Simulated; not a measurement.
**TiAu (Pmma): electronic structure**

What is the electronic structure of TiAu (Pmma) at the cell found before?

Computed with an electronic-structure code (DFT PBE, scalar-relativistic, plane waves, PAW, unless a step's input says otherwise).

These runs use a low cutoff (300 eV) and a coarse mesh on purpose, to show what cheap settings give: their numbers aren't properties of the material.

**Experimental background.**

“Novel Itinerant Antiferromagnet TiAu”, 2014, arxiv:1409.0811 reports, for a bulk crystal of TiAu at 300 K: lattice constant a 4.6323 Å; lattice constant c 4.8855 Å.

The runs below are set against these values where they give the same quantity.

### Step 1. The structure to begin with

It takes space group Pmma (No. 51, orthorhombic). The conventional cell has a = 4.678 Å, b = 2.918 Å, c = 4.963 Å, α = 90.00°, β = 90.00°, γ = 90.00°. Ti (site symmetry mm2) has 8 Au at 2.83 to 2.91 Å and 4 Ti at 2.92 to 3.01 Å as nearest neighbours. Au (site symmetry mm2) is surrounded by 8 Ti at 2.83 to 2.91 Å and 4 Au at 2.92 to 2.97 Å.

Coordinates:

```cif
data_structure
_symmetry_space_group_name_H-M 'P 1'
_symmetry_Int_Tables_number 1
_cell_length_a 4.6782
_cell_length_b 2.9182
_cell_length_c 4.9627
_cell_angle_alpha 90.000
_cell_angle_beta 90.000
_cell_angle_gamma 90.000
_cell_volume 67.75
loop_
_atom_site_label
_atom_site_type_symbol
_atom_site_fract_x
_atom_site_fract_y
_atom_site_fract_z
_atom_site_occupancy
Ti1 Ti 0.25000 0.00000 0.80959 1
Ti2 Ti 0.75000 0.00000 0.19041 1
Au1 Au 0.25000 0.50000 0.31643 1
Au2 Au 0.75000 0.50000 0.68357 1
```

The moments start at Ti 0.41, -0.41 μB.

### Step 2. A single point with the electronic structure

input.yaml

```yaml
crystal:
  lattice:
    - [4.678194598, 0.0, 0.0]
    - [0.0, 2.918230044, 0.0]
    - [0.0, 0.0, 4.9627093345]
  atoms:
    - { symbol: Ti, position: [0.25, 0.0, 0.8095892938], spin: 0.41 }
    - { symbol: Ti, position: [0.75, 0.0, 0.1904107356], spin: -0.41 }
    - { symbol: Au, position: [0.25, 0.5, 0.3164253441] }
    - { symbol: Au, position: [0.75, 0.5, 0.6835746266] }
basis:
  ecutwfc: 300
  ecutrho_ratio: 4
kpoints:
  mp_grid: { grid: [4, 6, 4] }
  band_path:
    path:
      - [[0.0, 0.0, 0.0], [0.5, 0.0, 0.0], [0.5, 0.5, 0.0], [0.0, 0.5, 0.0], [0.0, 0.0, 0.0], [0.0, 0.0, 0.5], [0.5, 0.0, 0.5], [0.5, 0.5, 0.5], [0.0, 0.5, 0.5], [0.0, 0.0, 0.5]]
      - [[0.5, 0.0, 0.0], [0.5, 0.0, 0.5]]
      - [[0.0, 0.5, 0.0], [0.0, 0.5, 0.5]]
      - [[0.5, 0.5, 0.0], [0.5, 0.5, 0.5]]
    npoints: 14
hamiltonian:
  xc: pbe
scf:
  occupations: { method: gaussian, width: 0.05 }
  lower_state_search: "off"
  n_extra_bands: 22
output:
  forces: true
  stress: true
  eigenvalues: true
  populations: true
  dos: { projected: true, de: 0.02, nscf_kmesh: { grid: [6, 9, 6] } }
  bader: true
magnetization:
  spin_polarized: true
checkpoint:
  read: start.run
  write: ck
  compress: false
  write_wavefunctions: false
  write_every: 100000
```

The run starts from a saved state of the same cell, the folder start.run.

Started as:

```console
$ dft run input.yaml --threads 1 --pin off --max-ram 2560MiB --backend cpu --events-out ev --progress --plain --runs-dir out
```

Output:

```text
Warning: basis.ecutwfc = 300 eV is below the records' recommended 420 eV, and the density's cutoff is lower with it unless basis.ecutrho_ratio is high enough to keep the records' density cutoff: compare with a run at a higher cutoff
Warning: basis.ecutrho_ratio = 4 (ecutrho = 1200 eV) is below the records' recommended 1680 eV
Warning: checkpoint.read: spin seed differs: saved 5a60970d2a56…, current 8fa683612b7c…; the loaded state replaces the seed-built initial guess (but the starting_ns of a DFT+U solve that opens without the state's occupation matrices), so the run may converge into the producing seed's basin, or, where the symmetry group that follows from this deck's starting moments and starting_ns does not hold the saved magnetisation, lose that magnetisation at its first build. Where atoms have moved since the state was saved, this difference can also decide whether moments are moved with them. A self-consistent run of this deck without the state starts from its starting moments and, under a DFT+U term, its starting_ns
Warning: RAYON_NUM_THREADS=1 ignored (pool sized by the plan → 1); use --threads N
scf.n_extra_bands = 22 over 31 filled bands (N_el = 62.0): the run solves 53 bands
Engine: dft, x86_64-unknown-linux-gnu
Pseudopotentials: kind: paw
Pseudopotential: Ti, paw, valence charge 12, recommended cutoff 420 eV (normal), Ti.paw
Pseudopotential: Au, paw, valence charge 19, recommended cutoff 420 eV (normal), Au.paw
Functional definition: PBE
  parameter kappa = 0.804
  parameter beta = 0.06672455060314922
  exchange = pbe_x(kappa = kappa, mu = beta*pi^2/3)
  correlation = pbe_c(beta = beta)
Crystal: 4 atoms, lattice volume = 67.751 Å³
Basis set: ecut = 300 eV, 811 PW (Γ), exchange–correlation on 54×36×60 points (8 copies of the dense FFT grid, shifted against one another)
Bands: 53, of which v1, the nominal top of the filled ones, is band 31 counted from 1 (30 counted from 0)
Symmetry: 4 space group operations
Space group: Pmm2 (ITA 25), of the structure as read, at distance tolerance 4.1e-5 Å
Magnetic group: BNS 51.293 (UNI 391), of the structure as read, at distance tolerance 4.1e-5 Å
k-points: 36 of 96 (time reversal used)
Non-local potential: Ti, projectors of the file, l = 0: 3, l = 1: 2, l = 2: 3, l = 3: 1
Non-local potential: Au, projectors of the file, l = 0: 3, l = 1: 2, l = 2: 2, l = 3: 1
PAW form: soft (Blöchl's): semilocal exchange-correlation on the pseudo side does not see the compensation charge
PAW one-centre angular grid: Ti, 590 points (default); XC on 64 Gauss nodes
PAW one-centre angular grid: Au, 590 points (default); XC on 64 Gauss nodes
Initial density: read from a saved state, or passed on in memory by an earlier SCF of this step, an earlier step, the calling program or the single point that the run made first
Starting moments: Σ|m| = 0.82 μB on 2 of 4 sites; this step starts from the density that it was given
Initial wavefunctions: pseudopotential atomic-orbital guess
Functional: x = pbe(κ = 0.804, μ = 0.2195149727645171), c = pbe(β = 0.06672455060314922)
iter 1 solved again at ethr=2.69e-9 eV; its pass at ethr=3.10e-3 eV (dr2=1.67e-6 eV) is discarded
SCF iter   1: F=—  HF=-31299.063031 eV  |F-HF|=—  |Δ(HF+E_count)|=         —  Δρ=1.71e-7 (↑1.63e-7 ↓1.71e-7)  dr2=5.33e-12  dr2_m=1.59e-11  M=-0.000 μB ∫|m|=0.958 μB  β_m=0.30  ethr=2.69e-9  ⟨swp⟩=6.3  Hψ=27330  notcnv=0  defer=11
eigensolver tolerance schedule: the retry pair's looser diagonalisation over-reported the residual by 313202.68 of it (diagonalisation noise at 0.37 of the residual, at the tolerance the schedule requests for it); recorded, not acted on — ethr = c·dr2/N_el stays at c = 1.0e-1
preconditioner: auto → Kerker (q_TF=auto, 2.688 Å⁻¹)  [metal: Δε(μ)=0.019 eV  Ē_g=12.295 eV  σ=0.050 eV  W_gap=0.20  n_scr=22 (ndim 8)  ℏωp=24.7 eV  f_vac=0.000  D(μ)=4.66/eV (n_scr^D=46)]
spin=Collinear: Kerker preconditioning applied to the charge; magnetization (m = ρ↑ − ρ↓) channel mixes plain (no charge-response kernel on spin).
SCF iter   2: F=-31299.063027 eV  HF=-31299.063027 eV  |F-HF|=2.18e-11  |Δ(HF+E_count)|=   3.51e-6  Δρ=1.83e-7 (↑1.83e-7 ↓1.70e-7)  dr2=4.11e-12  dr2_m=1.87e-11  M=-0.000 μB ∫|m|=0.958 μB  ethr=1.00e-12  ⟨swp⟩=8.1  Hψ=12944  notcnv=0
SCF 1 converged in 2 iterations: F = -31299.063027 eV  dr2 = 4.11e-12
NSCF: frozen V_eff on 172 k-points
NSCF: frozen V_eff on 80 k-points
SCF converged after 2 iterations
Magnetization: -0.0000 μB (31.0000 up, 31.0000 down)
Absolute magnetization: 0.9603 μB (∫|ρ↑−ρ↓|, with the PAW one-centre terms)
Spin contamination: 0.3925 ħ² per cell (⟨S²⟩ above its minimum at these occupations)
Per-site moments (μB) at R_I (Å): [(0.3744484033282281, 1.1661051552988637), (-0.3744577430276378, 1.1661051287156812), (-0.003940411339394563, 1.1661051287156812), (0.003939940216711982, 1.1661051552988637)]
Free energy (F): -31299.063027 eV
Harris-Foulkes:  -31299.063027 eV  (|F-HF|=2.18e-11)
Internal energy: -31299.057199 eV  (E = F + TS)
E sigma→0 (E₀):  -31299.060113 eV
Entropy (-TS):   -0.005828 eV (-1.457 meV/atom)
Fermi energy:    17.640730 eV
--- Per-component energies (eV) ---
  E_band       = -781.578760
  E_kinetic    = 1756.663592
  E_local      = -5319.996985  (includes V_loc(G=0)·N_el)
  E_nonlocal   = 154.243831
  E_hartree    = 2243.452294
  E_xc         = -654.580300
  E_vxc        = -799.220397  (∫ρ·V_xc dr)
  E_paw        = -21503.863716  (= ΣΔE_a)
  E_vpaw       = -1060.179809  (= ΣTr[D̂ρ^β])
  E_aug_tail   = 0.006418  (compensation charges beyond the density's cutoff)
  E_ewald      = -7974.982333
  E_smearing   = -0.005828  (= −TS)
  E_closure    = -0.000000  (closes the sum)
  Σ components = -31299.063027   (vs F -31299.063027, Δ=0.00e0)
--- Forces (eV/Å), atoms counted from 1 ---
  atom   1  Ti     0.00000000     0.00000000    -0.00012301
  atom   2  Ti    -0.00000000    -0.00000000     0.00012309
  atom   3  Au    -0.00000000    -0.00000000     0.00001616
  atom   4  Au     0.00000000     0.00000000    -0.00001619
  max |Σ_I F_I| component: 5.65e-8 eV/Å
--- Stress (GPa, compression-positive) ---
        0.022722      -0.000000       0.000000
       -0.000000      -0.034978      -0.000000
        0.000000      -0.000000       0.022029
  P = ⅓ Tr σ = 0.0033 GPa (0.033 kbar)
--- Band table (eV; the first three rows and the last of 72) ---
  k-point 0 ↑: bands = ["-88.7550", "-88.7522", "-40.1702", "-40.1474", "-40.1196", "-40.1193", "-40.0509", "-40.0431", "-39.8014", "-39.4568", "-16.0759", "-16.0684", "-15.8491", "-15.8133", "-15.7359", "-15.3569", "8.8579", "10.9806", "11.1700", "11.3425", "11.4536", "13.0467", "13.1039", "13.2550", "13.6745", "13.7310", "13.7902", "14.6668", "16.3141", "17.0740", "17.1085", "17.7262", "17.8409", "19.2425", "19.6305", "19.6353", "19.9348", "20.0396", "20.1895", "21.7759", "22.8291", "24.9206", "25.4132", "27.7653", "28.7756", "29.9935", "31.8294", "32.2535", "34.0253", "34.1488", "34.5792", "35.0863", "36.2687"]
  k-point 1 ↑: bands = ["-88.7550", "-88.7523", "-40.1693", "-40.1479", "-40.1247", "-40.1198", "-40.0504", "-40.0427", "-39.7950", "-39.4537", "-16.0737", "-16.0666", "-15.8479", "-15.8155", "-15.7362", "-15.3559", "9.2636", "10.9695", "11.2894", "11.4953", "11.6464", "12.8950", "13.1519", "13.3716", "13.3754", "13.7197", "13.7431", "13.8671", "16.3006", "16.9649", "17.0462", "17.6423", "17.7255", "19.0559", "19.3919", "19.5932", "19.6495", "20.0792", "20.0933", "22.5892", "23.6014", "23.9192", "25.4355", "28.6925", "30.9064", "30.9722", "32.1499", "32.8274", "32.8726", "33.4786", "34.2984", "34.9752", "36.2292"]
  k-point 2 ↑: bands = ["-88.7550", "-88.7523", "-40.1687", "-40.1490", "-40.1321", "-40.1188", "-40.0498", "-40.0428", "-39.7890", "-39.4507", "-16.0710", "-16.0680", "-15.8473", "-15.8221", "-15.7342", "-15.3555", "9.9272", "10.7542", "11.4678", "11.7113", "11.9499", "12.4101", "12.9169", "13.2080", "13.3274", "13.5189", "13.6893", "13.7390", "16.3058", "16.8721", "17.0408", "17.5516", "17.5931", "18.2946", "19.1360", "19.3803", "19.5617", "20.1189", "21.5526", "22.3493", "22.5046", "24.1428", "28.3503", "28.4499", "30.5188", "31.3107", "32.7783", "33.0682", "33.2990", "33.9162", "34.0698", "34.8194", "35.8388"]
  k-point 35 ↓: bands = ["-88.7509", "-88.7498", "-40.1543", "-40.1499", "-40.1488", "-40.1437", "-40.1083", "-40.1034", "-39.7629", "-39.4205", "-16.1883", "-16.0389", "-16.0360", "-15.7639", "-15.6991", "-15.6848", "11.0508", "11.0759", "11.5264", "11.5372", "12.2328", "12.2542", "12.4620", "12.4808", "14.1787", "14.1842", "16.3818", "16.4000", "17.6196", "17.6237", "17.6757", "17.7716", "18.3861", "18.4352", "19.4677", "19.6439", "19.7052", "19.7453", "20.1919", "20.7092", "22.8241", "22.8287", "25.5415", "25.7398", "30.9128", "30.9170", "30.9388", "31.1753", "31.1779", "31.3173", "32.4446", "32.4520", "34.4493"]
--- Löwdin populations: 4 sites ---
  site symbol       q [e]    m [muB]
     0     Ti     11.8863     0.4723
     1     Ti     11.8863    -0.4723
     2     Au     18.7057    -0.0013
     3     Au     18.7057     0.0013
  spilling = 0.013161 (of n_electrons = 62.000000)
--- Bader charges: 4 sites ---
  site symbol  charge [e]  shift [e]    m [muB]
     0     Ti      1.2921     0.0043     0.4115
     1     Ti      1.2921     0.0043    -0.4115
     2     Au     -1.2921     0.0043    -0.0143
     3     Au     -1.2921     0.0043     0.0143
  estimated error of the sums over rays = 4.0e-4 e
```

It took 97 s on 1 thread of Intel Xeon at 2.70GHz, shared host; peak memory 0.65 GiB.

Read off: volume 16.938 Å³/atom, pressure 0.00 GPa, metallic, moments in the atoms' spheres Ti 0.37, -0.37 μB.

Band energies at the corners of the path (eV from the Fermi level), the three nearest on each side:

```csv
point,filled,empty
Γ ↑,-1.33 -0.57 -0.53,0.09 0.20 1.60
X ↑,-0.97 -0.49 -0.07,0.18 0.34 0.46
S ↑,-1.25 -0.91 -0.77,0.44 0.54 2.08
Y ↑,-0.83 -0.13 -0.03,0.71 1.67 2.25
Z ↑,-0.60 -0.09 -0.05,0.65 1.50 1.74
U ↑,-2.84 -0.97 -0.37,0.38 0.61 1.27
R ↑,-1.24 -0.02 -0.02,0.04 0.13 0.74
T ↑,-1.05 -0.80 -0.43,0.17 0.21 1.92
Γ ↓,-1.33 -0.57 -0.53,0.09 0.20 1.60
X ↓,-0.97 -0.49 -0.07,0.18 0.34 0.46
S ↓,-1.25 -0.91 -0.77,0.44 0.54 2.08
Y ↓,-0.83 -0.13 -0.03,0.71 1.67 2.25
Z ↓,-0.60 -0.09 -0.05,0.65 1.50 1.74
U ↓,-2.84 -0.97 -0.37,0.38 0.61 1.27
R ↓,-1.24 -0.02 -0.02,0.04 0.13 0.74
T ↓,-1.05 -0.80 -0.43,0.17 0.21 1.92
```

Bands that cross the Fermi level on the path (counted from 0), with the number of crossings: 29 ↑: 2, 30 ↑: 9, 31 ↑: 8, 32 ↑: 6, 29 ↓: 2, 30 ↓: 9, 31 ↓: 8, 32 ↓: 6.

The density of states, summed over windows 1 eV wide (Fermi level at zero):

```csv
from,to,up,down,Au 5d,Ti 3d,Au 6s,Ti 4s
-7,-6,1.84,1.84,2.41,0.26,0.67,0.29
-6,-5,4.15,4.15,7.22,0.50,0.25,0.24
-5,-4,3.38,3.38,6.03,0.38,0.15,0.13
-4,-3,1.71,1.71,2.43,0.35,0.40,0.18
-3,-2,0.49,0.49,0.28,0.28,0.20,0.15
-2,-1,0.93,0.93,0.24,1.00,0.13,0.29
-1,0,1.96,1.96,0.34,2.84,0.11,0.21
0,1,2.50,2.50,0.35,4.18,0.08,0.08
1,2,2.84,2.84,0.29,5.06,0.07,0.10
2,3,2.01,2.01,0.16,3.26,0.13,0.20
3,4,0.91,0.91,0.04,0.82,0.25,0.23
4,5,0.78,0.78,0.02,0.42,0.24,0.23
5,6,0.46,0.46,0.01,0.13,0.22,0.10
```

The projection uses the shells of the potentials' files: it has no valence p orbitals on Ti, Au, so such weight is missing from the shares.

Spin moments on the atoms, as numbers (put along z; the direction is arbitrary without spin–orbit coupling):

```csv
atom,x (μB),y (μB),z (μB)
Ti1,0.00,0.00,0.37
Ti2,0.00,0.00,-0.37
```

### Step 3. Results

| quantity | value |
| --- | --- |
| pressure | 0.00 GPa |
| gap | none (metal) |
| states at the Fermi level | about 5 (mean within 0.5 eV; 6.4 at the level itself) per eV per cell |
| spin moments in spheres | Ti 0.37, -0.37 μB |
| Bader charges | Ti +1.29; Au -1.29 e |

What this shows: Only this one magnetic order is considered here. It comes out metallic; the largest share of the states at the Fermi level is Ti 3d (89 % of the projected weight). Ti gives up the most charge, +1.29 e by Bader's partition. Measured lattice constant a of TiAu: 4.6323 Å (300 K; “Novel Itinerant Antiferromagnet TiAu”, 2014, arxiv:1409.0811). This calculation gives 4.678 Å (+1.0 %). 2 values of this kind are on record (4.6221 to 4.6323 Å); this one was drawn at random. The calculation is for 0 K without zero-point motion. A measured lattice constant c of TiAu is 4.8855 Å (300 K; “Novel Itinerant Antiferromagnet TiAu”, 2014, arxiv:1409.0811); the calculated 4.963 Å misses it by +1.6 %. 2 values of this kind are on record (4.8855 to 4.897 Å); this one was drawn at random. Spin–orbit coupling is left out, though the cell holds Au; in elements this heavy it can shift levels and gaps by tenths of an eV.

These runs use a low cutoff (300 eV) and a coarse mesh on purpose, to show what cheap settings give: their numbers aren't properties of the material.
